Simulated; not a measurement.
# MoCl5F: a spread of methods and bases

Aim: run MoCl5F under a spread of inputs, and see what each costs and gives.

The runs use an electronic-structure code, Gaussian basis; the settings change from run to run.

### 1 The molecule

The structure was relaxed beforehand with PBE0-D4 in a triple-zeta def2 set. Mo takes a core potential in def2 sets; no spin-orbit term is included.

7 atoms, charge 0, spin multiplicity 1.

Atoms are counted from 1 here; the program's logs count them from 0.

Bond lengths: F1–Mo2 1.846 Å, Mo2–Cl3 2.260 Å, Mo2–Cl4 2.274 Å, Mo2–Cl5 2.274 Å, Mo2–Cl6 2.274 Å, Mo2–Cl7 2.274 Å. Angles: F1–Mo2–Cl3 180.0°, F1–Mo2–Cl4 88.5°, F1–Mo2–Cl5 88.5°, F1–Mo2–Cl6 88.5°, F1–Mo2–Cl7 88.5°, Cl3–Mo2–Cl4 91.5°, Cl3–Mo2–Cl5 91.5°, Cl3–Mo2–Cl6 91.5°, Cl3–Mo2–Cl7 91.5°, Cl4–Mo2–Cl5 90.0°, Cl4–Mo2–Cl6 176.9°, Cl4–Mo2–Cl7 90.0°, Cl5–Mo2–Cl6 90.0°, Cl5–Mo2–Cl7 176.9°, Cl6–Mo2–Cl7 90.0°.

### 2 wB97X/def2-TZVPD

Options: atoms shaken by 0.08 Å.

File in.yaml:

```yaml
crystal:
  periodic: [false, false, false]
  atoms:
    - {symbol: F, position_ang: [-1.839835, 0.076178, -0.088166]}
    - {symbol: Mo, position_ang: [-0.038162, -0.076913, 0.066111]}
    - {symbol: Cl, position_ang: [2.390254, -0.183419, 0.178960]}
    - {symbol: Cl, position_ang: [-0.116094, -2.258147, -0.426872]}
    - {symbol: Cl, position_ang: [0.082339, 0.456131, -2.272652]}
    - {symbol: Cl, position_ang: [-0.121349, 2.422950, 0.480681]}
    - {symbol: Cl, position_ang: [-0.408764, -0.710536, 2.191345]}
basis:
  gaussian: {orbitals: def2-TZVPD}
hamiltonian: {xc: {name: wB97X}}
output: {forces: true}
```

The run is started by

```sh
$ dft run in.yaml --threads 4 --pin off --events-out ev --progress --plain --max-ram 11315MiB
```

What it wrote, cut to the lines that bear on the results:

```text
Functional definition: wB97X
  name "wB97X"
  cite "Chai & Head-Gordon, J. Chem. Phys. 128, 084106 (2008) doi:10.1063/1.2834918"
  cite "Becke, J. Chem. Phys. 107, 8554 (1997) doi:10.1063/1.475007"
[...]
  # The coefficients of nought are those of the uniform gas.
[...]
      + exact_x_lr(omega)
[...]
      + integral(e_c_pw_opposite_spin*poly(b97_u_opposite, 1, cos1, cos2, cos3, cos4))
1982 factors; their error is unknown
406 factors; integrals over basis functions are off by at most 3.3e-5 eV
[...]
mean field -67191.60491533 eV, -2469.2459365328 hartree, gradient 8.0e-5 eV, S^2 0.000000; 0 other end points of the search recorded, 0 dependent functions left out
[...]
reference -67191.60482212 eV, -2469.2459331075 hartree; 54, 54 occupied and 256, 256 virtual orbitals, 1982 factors
Total energy: -67191.60482212 eV, -2469.2459331075 hartree
Atom 0 at    -1.839835     0.076178    -0.088166 Å, force    -0.058715     0.103750    -0.185452 eV/Å
Atom 1 at    -0.038162    -0.076913     0.066111 Å, force     1.636668     1.833061    -0.956200 eV/Å
Atom 2 at     2.390254    -0.183419     0.178960 Å, force    -2.368848     0.403654     0.085058 eV/Å
Atom 3 at    -0.116094    -2.258147    -0.426872 Å, force     0.073179     0.063999    -0.463601 eV/Å
Atom 4 at     0.082339     0.456131    -2.272652 Å, force    -0.040689    -0.501904     1.699496 eV/Å
Atom 5 at    -0.121349     2.422950     0.480681 Å, force     0.357730    -2.541769    -0.164906 eV/Å
Atom 6 at    -0.408764    -0.710536     2.191345 Å, force     0.400676     0.639209    -0.014395 eV/Å
Dipole moment:    -0.084515    -0.497087     0.179926 e Å
```

It took 33 s on 4 threads of Arm Neoverse V1, shared host; peak memory 2 GiB.

Largest force 2.637 eV/Å, dipole 2.57 D.

### 3 wPBEh/STO-3G

Set apart from the defaults: atoms shaken by 0.15 Å, a grid of angular degree 23.

File in.yaml:

```yaml
crystal:
  periodic: [false, false, false]
  atoms:
    - {symbol: F, position_ang: [-1.900808, -0.038270, 0.119291]}
    - {symbol: Mo, position_ang: [0.018343, 0.145048, 0.046874]}
    - {symbol: Cl, position_ang: [2.181525, -0.011087, 0.087930]}
    - {symbol: Cl, position_ang: [-0.155286, -2.090415, -0.404805]}
    - {symbol: Cl, position_ang: [-0.001315, 0.467998, -2.216349]}
    - {symbol: Cl, position_ang: [-0.109206, 2.238822, 0.494054]}
    - {symbol: Cl, position_ang: [-0.478594, -0.681148, 2.162201]}
basis:
  gaussian: {orbitals: STO-3G, final_grid: {core_spheres: 8, valence_spheres: 7, degree: 23}}
hamiltonian: {xc: {name: wPBEh}}
```

Launched as before.

What it wrote, cut to the lines that bear on the results:

```text
Functional definition: wPBEh
  name "wPBEh"
  cite "Heyd, Scuseria & Ernzerhof, J. Chem. Phys. 118, 8207 (2003) doi:10.1063/1.1564060"
  cite "Krukau, Vydrov, Izmaylov & Scuseria, J. Chem. Phys. 125, 224106 (2006) doi:10.1063/1.2404663"
  cite "Heyd & Scuseria, J. Chem. Phys. 120, 7274 (2004) doi:10.1063/1.1668634"
  cite "Ernzerhof & Perdew, J. Chem. Phys. 109, 3313 (1998) doi:10.1063/1.476928"
  cite "Perdew, Burke & Ernzerhof, Phys. Rev. Lett. 77, 3865 (1996) doi:10.1103/PhysRevLett.77.3865"
  parent pbe
[...]
919 factors; integrals over basis functions are off by at most 9.3e-5 eV
95 factors; integrals over basis functions are off by at most 1.9e-7 eV
[...]
mean field -171743.40472577 eV, -6311.4537118114 hartree, gradient 2.2e-5 eV, S^2 0.000000; 0 other end points of the search recorded, 0 dependent functions left out
reference -171743.40475463 eV, -6311.4537128718 hartree; 68, 68 occupied and 9, 9 virtual orbitals, 919 factors
Total energy: -171743.40475463 eV, -6311.4537128718 hartree
```

Wall time 1.5 s (4 threads of Arm Neoverse V1, shared host).

### 4 SPW92/ANO-RCC-VTZP

This run has finite nuclei, a point charge of 2.00 e beside it.

File in.yaml:

```yaml
crystal:
  periodic: [false, false, false]
  atoms:
    - {symbol: F, position_ang: [-1.859069, 0.043858, -0.200364]}
    - {symbol: Mo, position_ang: [-0.024302, 0.000567, -0.002612]}
    - {symbol: Cl, position_ang: [2.222255, -0.052416, 0.239520]}
    - {symbol: Cl, position_ang: [-0.085054, -2.219231, -0.492151]}
    - {symbol: Cl, position_ang: [0.164553, 0.482069, -2.216963]}
    - {symbol: Cl, position_ang: [-0.084396, 2.223224, 0.473879]}
    - {symbol: Cl, position_ang: [-0.333987, -0.478091, 2.198711]}
basis:
  gaussian: {orbitals: ANO-RCC-VTZP, nuclear_model: gaussian, point_charges: [{charge: 2.00, position_ang: [7.092, -0.650, 0.716]}]}
hamiltonian: {xc: {name: SPW92}}
```

Launched as before.

What it wrote:

```text
Functional definition: SPW92
  name "SPW92"
  cite "Dirac, Proc. Camb. Phil. Soc. 26, 376 (1930) doi:10.1017/S0305004100016108"
  cite "Slater, Phys. Rev. 81, 385 (1951) doi:10.1103/PhysRev.81.385"
  cite "Perdew & Wang, Phys. Rev. B 45, 13244 (1992) doi:10.1103/PhysRevB.45.13244"
  exchange = slater_x
  correlation = pw_c
2453 factors; their error is unknown
mean field evaluation 1: about -175345.3634 eV, gradient 4.2e1 eV
mean field evaluation 2: about -175195.6026 eV, gradient 2.7e2 eV
mean field evaluation 4: about -175339.8914 eV, gradient 6.6e1 eV
mean field evaluation 8: about -175348.5222 eV, gradient 2.4e0 eV
mean field evaluation 16: about -175348.5017 eV, gradient 4.4e-3 eV
mean field -175348.50174727 eV, -6443.9385837288 hartree, gradient 5.1e-5 eV, S^2 0.000000; 1 other end points of the search recorded, 0 dependent functions left out
reference -175348.50181473 eV, -6443.9385862078 hartree; 68, 68 occupied and 200, 200 virtual orbitals, 2453 factors
Total energy: -175348.50181473 eV, -6443.9385862078 hartree
Relativity: scalar
```

Wall time 9 s (4 threads of Arm Neoverse V1, shared host); peak memory 0.88 GiB.

### 5 rPW86-PBE/def2-TZVP

Options: charge -1, multiplicity 2, atoms shaken by 0.08 Å, rVV10 dispersion.

File in.yaml:

```yaml
crystal:
  periodic: [false, false, false]
  atoms:
    - {symbol: F, position_ang: [-1.969133, -0.031087, -0.187758]}
    - {symbol: Mo, position_ang: [-0.122375, -0.024886, -0.002623]}
    - {symbol: Cl, position_ang: [2.250166, -0.088656, 0.119263]}
    - {symbol: Cl, position_ang: [-0.031963, -2.356648, -0.511228]}
    - {symbol: Cl, position_ang: [0.257398, 0.336041, -2.269039]}
    - {symbol: Cl, position_ang: [-0.048410, 2.288920, 0.475706]}
    - {symbol: Cl, position_ang: [-0.405453, -0.376447, 2.255515]}
basis:
  gaussian: {orbitals: def2-TZVP}
total_charge: -1
magnetization: {spin_polarized: true, initial_magnetization: 1}
hamiltonian: {xc: {name: rPW86-PBE}, dispersion: rvv10}
output: {forces: true}
```

The command is unchanged.

What it wrote, cut to the lines that bear on the results:

```text
Functional definition: rPW86-PBE+rVV10
  name "rPW86-PBE+rVV10"
  cite "Murray, Lee & Langreth, J. Chem. Theory Comput. 5, 2754 (2009) doi:10.1021/ct900365q"
  cite "Perdew, Burke & Ernzerhof, Phys. Rev. Lett. 77, 3865 (1996) doi:10.1103/PhysRevLett.77.3865"
  cite "Vydrov & Van Voorhis, J. Chem. Phys. 133, 244103 (2010) doi:10.1063/1.3521275"
  cite "Sabatini, Gorni & de Gironcoli, Phys. Rev. B 87, 041108(R) (2013) doi:10.1103/PhysRevB.87.041108"
  parent "pbe"
[...]
1744 factors; their error is unknown
[...]
mean field -67248.14364865 eV, -2471.3236966590 hartree, gradient 4.4e-6 eV, S^2 0.754780; 8 other end points of the search recorded, 0 dependent functions left out
[...]
reference -67248.14380643 eV, -2471.3237024571 hartree; 55, 54 occupied and 201, 202 virtual orbitals, 1744 factors
Total energy: -67248.14380643 eV, -2471.3237024571 hartree
Atom 0 at    -1.969133    -0.031087    -0.187758 Å, force    -0.684217     0.063705    -0.281192 eV/Å
Atom 1 at    -0.122375    -0.024886    -0.002623 Å, force     1.234151    -0.173933    -0.328681 eV/Å
Atom 2 at     2.250166    -0.088656     0.119263 Å, force     0.068338    -0.017280     0.459542 eV/Å
Atom 3 at    -0.031963    -2.356648    -0.511228 Å, force    -0.205284    -0.111957     0.203110 eV/Å
Atom 4 at     0.257398     0.336041    -2.269039 Å, force    -0.344142     0.348992    -0.800176 eV/Å
Atom 5 at    -0.048410     2.288920     0.475706 Å, force    -0.113814     0.225244    -0.128841 eV/Å
Atom 6 at    -0.405453    -0.376447     2.255515 Å, force     0.044968    -0.334770     0.876237 eV/Å
Dipole moment:    -0.069301     0.044198     0.046331 e Å
```

Run time: 66 s. Hardware: 4 threads of Arm Neoverse V1, shared host; peak memory 0.96 GiB.

Largest force 1.289 eV/Å, ⟨S²⟩ 0.755.

### 6 wB97M-V/STO-3G

File in.yaml:

```yaml
crystal:
  periodic: [false, false, false]
  atoms:
    - {symbol: F, position_ang: [-1.859069, 0.043858, -0.200364]}
    - {symbol: Mo, position_ang: [-0.024302, 0.000567, -0.002612]}
    - {symbol: Cl, position_ang: [2.222255, -0.052416, 0.239520]}
    - {symbol: Cl, position_ang: [-0.085054, -2.219231, -0.492151]}
    - {symbol: Cl, position_ang: [0.164553, 0.482069, -2.216963]}
    - {symbol: Cl, position_ang: [-0.084396, 2.223224, 0.473879]}
    - {symbol: Cl, position_ang: [-0.333987, -0.478091, 2.198711]}
basis:
  gaussian: {orbitals: STO-3G}
hamiltonian: {xc: {name: wB97M-V}}
output: {forces: true}
```

The command is unchanged.

What it wrote, cut to the lines that bear on the results:

```text
Functional definition: wB97M-V
  name "wB97M-V"
  cite "Mardirossian & Head-Gordon, J. Chem. Phys. 144, 214110 (2016) doi:10.1063/1.4952647"
  cite "Becke, J. Chem. Phys. 107, 8554 (1997) doi:10.1063/1.475007"
  cite "Vydrov & Van Voorhis, J. Chem. Phys. 133, 244103 (2010) doi:10.1063/1.3521275"
  # Of w^i u^j: cxij and so on, Table III.
[...]
  gx(w, u) = 1 - cx + cx01*u + cx10*w
  gss(w, u) = css00 + css04*u^4 + css10*w + css20*w^2 + css43*w^4*u^3
  gos(w, u) = cos00 + cos10*w + (cos20 + cos21*u)*w^2 + (cos60 + cos61*u)*w^6
[...]
      + integral(e_c_pw_mod_opposite_spin*gos(b97_w_opposite, b97_u_opposite)) + vv10(b, c)
920 factors; integrals over basis functions are off by at most 1.7e-4 eV
209 factors; integrals over basis functions are off by at most 4.5e-7 eV
[...]
mean field -171778.95973971 eV, -6312.7603344736 hartree, gradient 8.5e-5 eV, S^2 0.000000; 0 other end points of the search recorded, 0 dependent functions left out
[...]
reference -171778.95976286 eV, -6312.7603353244 hartree; 68, 68 occupied and 9, 9 virtual orbitals, 920 factors
Total energy: -171778.95976286 eV, -6312.7603353244 hartree
Atom 0 at    -1.859069     0.043858    -0.200364 Å, force     3.711195    -0.087614     0.400049 eV/Å
Atom 1 at    -0.024302     0.000567    -0.002612 Å, force    -3.570080     0.084300    -0.384859 eV/Å
Atom 2 at     2.222255    -0.052416     0.239520 Å, force    -0.338036     0.007996    -0.036461 eV/Å
Atom 3 at    -0.085054    -2.219231    -0.492151 Å, force     0.049278     0.418476     0.096538 eV/Å
Atom 4 at     0.164553     0.482069    -2.216963 Å, force     0.002174    -0.091907     0.422426 eV/Å
Atom 5 at    -0.084396     2.223224     0.473879 Å, force     0.049191    -0.420832    -0.085881 eV/Å
Atom 6 at    -0.333987    -0.478091     2.198711 Å, force     0.096278     0.089581    -0.411812 eV/Å
Dipole moment:    -0.342202     0.008058    -0.036866 e Å
```

Wall time 8 s (4 threads of Arm Neoverse V1, shared host).

Largest force 3.734 eV/Å, dipole 1.65 D.

(Continued in part 2 of 2.)
